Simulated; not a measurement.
# CH₇NO₂Zr: one molecule under many settings

Aim: run CH₇NO₂Zr under a spread of inputs, and see what each costs and gives.

Computed with an electronic-structure code, Gaussian basis. Level: the settings change from run to run.

## 1. The relaxed structure

The structure was relaxed beforehand with PBE0-D4 in a triple-zeta def2 set. Zr takes a core potential in def2 sets; no spin-orbit term is included.

SMILES `[CH3][Zr]([NH2])([OH])[OH]`, 12 atoms, charge 0, spin multiplicity 1.

Atoms are counted from 1 here; the program's logs count them from 0.

Bond lengths: C1–Zr2 2.240 Å, C1–H6 1.096 Å, C1–H7 1.097 Å, C1–H8 1.096 Å, Zr2–N3 2.037 Å, Zr2–O4 1.927 Å, Zr2–O5 1.926 Å, N3–H9 1.011 Å, N3–H10 1.011 Å, O4–H11 0.952 Å, O5–H12 0.952 Å. Angles: Zr2–C1–H6 111.5°, Zr2–C1–H7 111.0°, Zr2–C1–H8 111.4°, H6–C1–H7 107.6°, H6–C1–H8 107.5°, H7–C1–H8 107.6°, C1–Zr2–N3 105.6°, C1–Zr2–O4 105.2°, C1–Zr2–O5 105.1°, N3–Zr2–O4 109.9°, N3–Zr2–O5 109.9°, O4–Zr2–O5 120.1°, Zr2–N3–H9 125.7°, Zr2–N3–H10 125.7°, H9–N3–H10 108.5°, Zr2–O4–H11 165.6°, Zr2–O5–H12 165.9°.

## 2. B97/def2-mTZVPP

This run has atoms shaken by 0.03 Å, high accuracy, the search for lower states set to full.

in.yaml reads:

```yaml
crystal:
  periodic: [false, false, false]
  atoms:
    - {symbol: C, position_ang: [-1.357924, -0.046800, 1.218686]}
    - {symbol: Zr, position_ang: [0.185187, -0.254245, -0.355158]}
    - {symbol: N, position_ang: [1.459867, 1.402920, -0.118497]}
    - {symbol: O, position_ang: [1.103038, -1.901275, 0.037687]}
    - {symbol: O, position_ang: [-0.696128, -0.008838, -2.087681]}
    - {symbol: H, position_ang: [-1.923074, 0.904012, 1.057929]}
    - {symbol: H, position_ang: [-2.102908, -0.883468, 1.067798]}
    - {symbol: H, position_ang: [-0.978873, -0.036531, 2.160445]}
    - {symbol: H, position_ang: [1.338084, 2.289199, -0.471711]}
    - {symbol: H, position_ang: [2.327653, 1.351740, 0.487346]}
    - {symbol: H, position_ang: [1.558590, -2.723928, 0.003440]}
    - {symbol: H, position_ang: [-1.093443, -0.128967, -2.923991]}
basis:
  gaussian: {orbitals: def2-mTZVPP}
hamiltonian: {xc: {name: B97}}
accuracy: high
scf: {lower_state_search: full}
```

On the command line:

```
dft run in.yaml --threads 2 --pin off --events-out ev --progress --plain --max-ram 22528MiB --backend cpu
```

Output:

```text
Functional definition: B97
  name "B97"
  cite "Becke, J. Chem. Phys. 107, 8554 (1997) doi:10.1063/1.475007"
  parameter cx = 0.1943
  parameter cx0 = 0.8094
  parameter cx1 = 0.5073
  parameter cx2 = 0.7481
  parameter css0 = 0.1737
  parameter css1 = 2.3487
  parameter css2 = -2.4868
  parameter cos0 = 0.9454
  parameter cos1 = 0.7471
  parameter cos2 = -4.5961
  exchange = spin_sum(e_x_unif_s*poly(b97_u_x, cx0, cx1, cx2)) + cx*exact_x
  correlation = spin_sum(e_c_pw_same_spin*poly(b97_u_same, css0, css1, css2))
      + integral(e_c_pw_opposite_spin*poly(b97_u_opposite, cos0, cos1, cos2))
3359 factors; integrals over basis functions are off by at most 2.8e-8 eV
mean field evaluation 1: about -7996.6554 eV, gradient 1.1e2 eV
mean field evaluation 2: about -7996.7952 eV, gradient 1.1e2 eV
mean field evaluation 4: about -8015.5803 eV, gradient 4.1e1 eV
mean field evaluation 8: about -8020.1128 eV, gradient 1.5e0 eV
mean field evaluation 16: about -8020.1425 eV, gradient 8.5e-4 eV
mean field evaluation 32: about -7959.1324 eV, gradient 1.1e2 eV
mean field evaluation 64: about -8018.1429 eV, gradient 3.0e1 eV
mean field evaluation 96: about -8020.1379 eV, gradient 1.4e0 eV
mean field evaluation 128: about -8020.1425 eV, gradient 1.4e-2 eV
mean field -8020.14246668 eV, -294.7347994025 hartree, gradient 2.4e-8 eV, S^2 0.000000; 4 other end points of the search recorded, 0 dependent functions left out
reference -8020.14247240 eV, -294.7347996127 hartree; 24, 24 occupied and 135, 135 virtual orbitals, 3359 factors
Total energy: -8020.14247240 eV, -294.7347996127 hartree
```

It took 76 s on 2 threads of AMD EPYC 7R13, shared host; peak memory 1.2 GiB.

## 3. HSE06/def2-mTZVPP

Set apart from the defaults: unrestricted orbitals, D3(BJ) dispersion.

in.yaml reads:

```yaml
crystal:
  periodic: [false, false, false]
  atoms:
    - {symbol: C, position_ang: [-1.367395, -0.041202, 1.164145]}
    - {symbol: Zr, position_ang: [0.234032, -0.212457, -0.392444]}
    - {symbol: N, position_ang: [1.473128, 1.372819, -0.077669]}
    - {symbol: O, position_ang: [1.156034, -1.855176, 0.011314]}
    - {symbol: O, position_ang: [-0.679105, -0.006925, -2.076201]}
    - {symbol: H, position_ang: [-1.921555, 0.898997, 1.067978]}
    - {symbol: H, position_ang: [-2.090106, -0.861796, 1.077359]}
    - {symbol: H, position_ang: [-0.947897, -0.075130, 2.175621]}
    - {symbol: H, position_ang: [1.395715, 2.278356, -0.520176]}
    - {symbol: H, position_ang: [2.300346, 1.368560, 0.503285]}
    - {symbol: H, position_ang: [1.516446, -2.736312, 0.002400]}
    - {symbol: H, position_ang: [-1.069632, -0.129734, -2.935613]}
basis:
  gaussian: {orbitals: def2-mTZVPP}
magnetization: {spin_polarized: true, initial_magnetization: 0}
hamiltonian: {xc: {name: HSE06}, dispersion: d3bj}
```

The command is unchanged.

Output, shortened:

```text
Functional definition: HSE06
  name "HSE06"
  cite "Heyd, Scuseria & Ernzerhof, J. Chem. Phys. 118, 8207 (2003) doi:10.1063/1.1564060"
  cite "Krukau, Vydrov, Izmaylov & Scuseria, J. Chem. Phys. 125, 224106 (2006) doi:10.1063/1.2404663"
  cite "Heyd & Scuseria, J. Chem. Phys. 120, 7274 (2004) doi:10.1063/1.1668634"
  cite "Ernzerhof & Perdew, J. Chem. Phys. 109, 3313 (1998) doi:10.1063/1.476928"
  cite "Perdew, Burke & Ernzerhof, Phys. Rev. Lett. 77, 3865 (1996) doi:10.1103/PhysRevLett.77.3865"
  parent pbe
[...]
  # The whole range is PBE's own exchange, as in plane waves. The composition of these papers is wPBEh.
[...]
1430 factors; their error is unknown
124 factors; integrals over basis functions are off by at most 4.7e-7 eV
[...]
mean field -8014.51786625 eV, -294.5280991494 hartree, gradient 7.3e-5 eV, S^2 0.000000; 0 other end points of the search recorded, 0 dependent functions left out
reference -8014.51794803 eV, -294.5281021547 hartree; 24, 24 occupied and 135, 135 virtual orbitals, 1430 factors
Total energy: -8014.68658309 eV, -294.5342993788 hartree
```

Wall time 8.6 s (2 threads of AMD EPYC 7R13, shared host).

⟨S²⟩ 0.000.

## 4. CAM-B3LYP/def2-TZVP

Set apart from the defaults: D4 dispersion, the search for lower states set to full.

Changes to in.yaml since step 3:

```diff
@@ -16,4 +16,4 @@
 basis:
-  gaussian: {orbitals: def2-mTZVPP}
-magnetization: {spin_polarized: true, initial_magnetization: 0}
-hamiltonian: {xc: {name: HSE06}, dispersion: d3bj}
+  gaussian: {orbitals: def2-TZVP}
+hamiltonian: {xc: {name: CAM-B3LYP}, dispersion: d4}
+scf: {lower_state_search: full}
```

Launched as before.

Output, shortened:

```text
Functional definition: CAM-B3LYP
  name "CAM-B3LYP"
  cite "Yanai, Tew & Handy, Chem. Phys. Lett. 393, 51 (2004) doi:10.1016/j.cplett.2004.06.011"
  cite "Iikura, Tsuneda, Yanai & Hirao, J. Chem. Phys. 115, 3540 (2001) doi:10.1063/1.1383587"
  cite "Becke, Phys. Rev. A 38, 3098 (1988) doi:10.1103/PhysRevA.38.3098"
  cite "Lee, Yang & Parr, Phys. Rev. B 37, 785 (1988) doi:10.1103/PhysRevB.37.785"
  cite "Vosko, Wilk & Nusair, Can. J. Phys. 58, 1200 (1980) doi:10.1139/p80-159"
[...]
  # Exact exchange under (alpha + beta erf(omega r))/r, Becke's under what is left of 1/r.
[...]
1300 factors; their error is unknown
392 factors; integrals over basis functions are off by at most 1.4e-5 eV
[...]
mean field -8019.82323006 eV, -294.7230676732 hartree, gradient 7.1e-5 eV, S^2 0.000000; 3 other end points of the search recorded, 0 dependent functions left out
reference -8019.82340620 eV, -294.7230741463 hartree; 24, 24 occupied and 182, 182 virtual orbitals, 1300 factors
Total energy: -8020.02808831 eV, -294.7305960752 hartree
```

Wall time 18 s (2 threads of AMD EPYC 7R13, shared host).

## 5. RPA/def2-SVPD

This run has atoms shaken by 0.08 Å, relativity set to none, the search for lower states set to light.

in.yaml reads:

```yaml
crystal:
  periodic: [false, false, false]
  atoms:
    - {symbol: C, position_ang: [-1.440793, 0.050863, 1.043858]}
    - {symbol: Zr, position_ang: [0.148170, -0.111596, -0.398996]}
    - {symbol: N, position_ang: [1.450104, 1.370256, -0.027197]}
    - {symbol: O, position_ang: [1.200962, -1.879502, 0.000193]}
    - {symbol: O, position_ang: [-0.829701, -0.135580, -2.060154]}
    - {symbol: H, position_ang: [-1.981710, 0.958060, 0.990646]}
    - {symbol: H, position_ang: [-2.156475, -0.718653, 1.120773]}
    - {symbol: H, position_ang: [-1.043592, -0.057708, 2.090337]}
    - {symbol: H, position_ang: [1.411530, 2.345865, -0.571009]}
    - {symbol: H, position_ang: [2.344127, 1.423530, 0.599977]}
    - {symbol: H, position_ang: [1.445214, -2.679975, 0.108992]}
    - {symbol: H, position_ang: [-1.078042, -0.126842, -2.898472]}
basis:
  gaussian: {orbitals: def2-SVPD}
hamiltonian: {xc: {name: HF}, pseudopotentials: {relativity: none}}
correlation: {method: rpa}
scf: {lower_state_search: light}
```

Launched as before.

Output:

```text
Functional definition: HF
  name "HF"
  cite "Fock, Z. Phys. 61, 126 (1930) doi:10.1007/BF01340294"
  parent pbe
  exchange = exact_x
  correlation = 0
1712 factors; integrals over basis functions are off by at most 1.2e-3 eV
mean field evaluation 1: about -7952.6773 eV, gradient 6.8e1 eV
mean field evaluation 2: about -7952.9076 eV, gradient 6.8e1 eV
mean field evaluation 4: about -7961.7048 eV, gradient 4.5e0 eV
mean field evaluation 8: about -7961.7986 eV, gradient 4.4e-1 eV
mean field evaluation 16: about -7961.8000 eV, gradient 2.9e-6 eV
mean field -7961.79997571 eV, -292.5907524055 hartree, gradient 2.9e-6 eV, S^2 0.000000; 0 other end points of the search recorded, 0 dependent functions left out
4 core orbitals not correlated: weight in the atoms' cores, before any rotation towards them, 1.000 or more for the frozen orbitals, at most 0.000 for the correlated occupied ones
reference -7961.79997571 eV, -292.5907524055 hartree; 20, 20 occupied and 152, 152 virtual orbitals, 1712 factors
Total energy: -7992.17279575 eV, -293.7069329546 hartree
```

It took 8 s on 2 threads of AMD EPYC 7R13, shared host.

## 6. r2SCAN50/def2-TZVP

Options: a point charge of -1.00 e beside it, D3(BJ) with three-body dispersion.

in.yaml reads:

```yaml
crystal:
  periodic: [false, false, false]
  atoms:
    - {symbol: C, position_ang: [-1.367395, -0.041202, 1.164145]}
    - {symbol: Zr, position_ang: [0.234032, -0.212457, -0.392444]}
    - {symbol: N, position_ang: [1.473128, 1.372819, -0.077669]}
    - {symbol: O, position_ang: [1.156034, -1.855176, 0.011314]}
    - {symbol: O, position_ang: [-0.679105, -0.006925, -2.076201]}
    - {symbol: H, position_ang: [-1.921555, 0.898997, 1.067978]}
    - {symbol: H, position_ang: [-2.090106, -0.861796, 1.077359]}
    - {symbol: H, position_ang: [-0.947897, -0.075130, 2.175621]}
    - {symbol: H, position_ang: [1.395715, 2.278356, -0.520176]}
    - {symbol: H, position_ang: [2.300346, 1.368560, 0.503285]}
    - {symbol: H, position_ang: [1.516446, -2.736312, 0.002400]}
    - {symbol: H, position_ang: [-1.069632, -0.129734, -2.935613]}
basis:
  gaussian: {orbitals: def2-TZVP, point_charges: [{charge: -1.00, position_ang: [7.208, -0.248, -0.750]}]}
hamiltonian: {xc: {name: r2SCAN50}, dispersion: d3bjatm}
```

The command is unchanged.

Output, shortened:

```text
Functional definition: r2SCAN50
  name "r2SCAN50"
  cite "Bursch, Neugebauer, Ehlert & Grimme, J. Chem. Phys. 156, 134105 (2022) doi:10.1063/5.0086040"
  cite "Furness, Kaplan, Ning, Perdew & Sun, J. Phys. Chem. Lett. 11, 8208 (2020) doi:10.1021/acs.jpclett.0c02405"
  cite "Furness, Kaplan, Ning, Perdew & Sun, J. Phys. Chem. Lett. 11, 9248 (2020) doi:10.1021/acs.jpclett.0c03077"
  parent r2scan
[...]
1486 factors; their error is unknown
[...]
mean field -8016.57037387 eV, -294.6035274133 hartree, gradient 3.2e-5 eV, S^2 0.000000; 0 other end points of the search recorded, 0 dependent functions left out
reference -8016.57039117 eV, -294.6035280489 hartree; 24, 24 occupied and 182, 182 virtual orbitals, 1486 factors
Total energy: -8016.65713717 eV, -294.6067159058 hartree
```

It took 8.1 s on 2 threads of AMD EPYC 7R13, shared host.

[end of part 1 of 2]
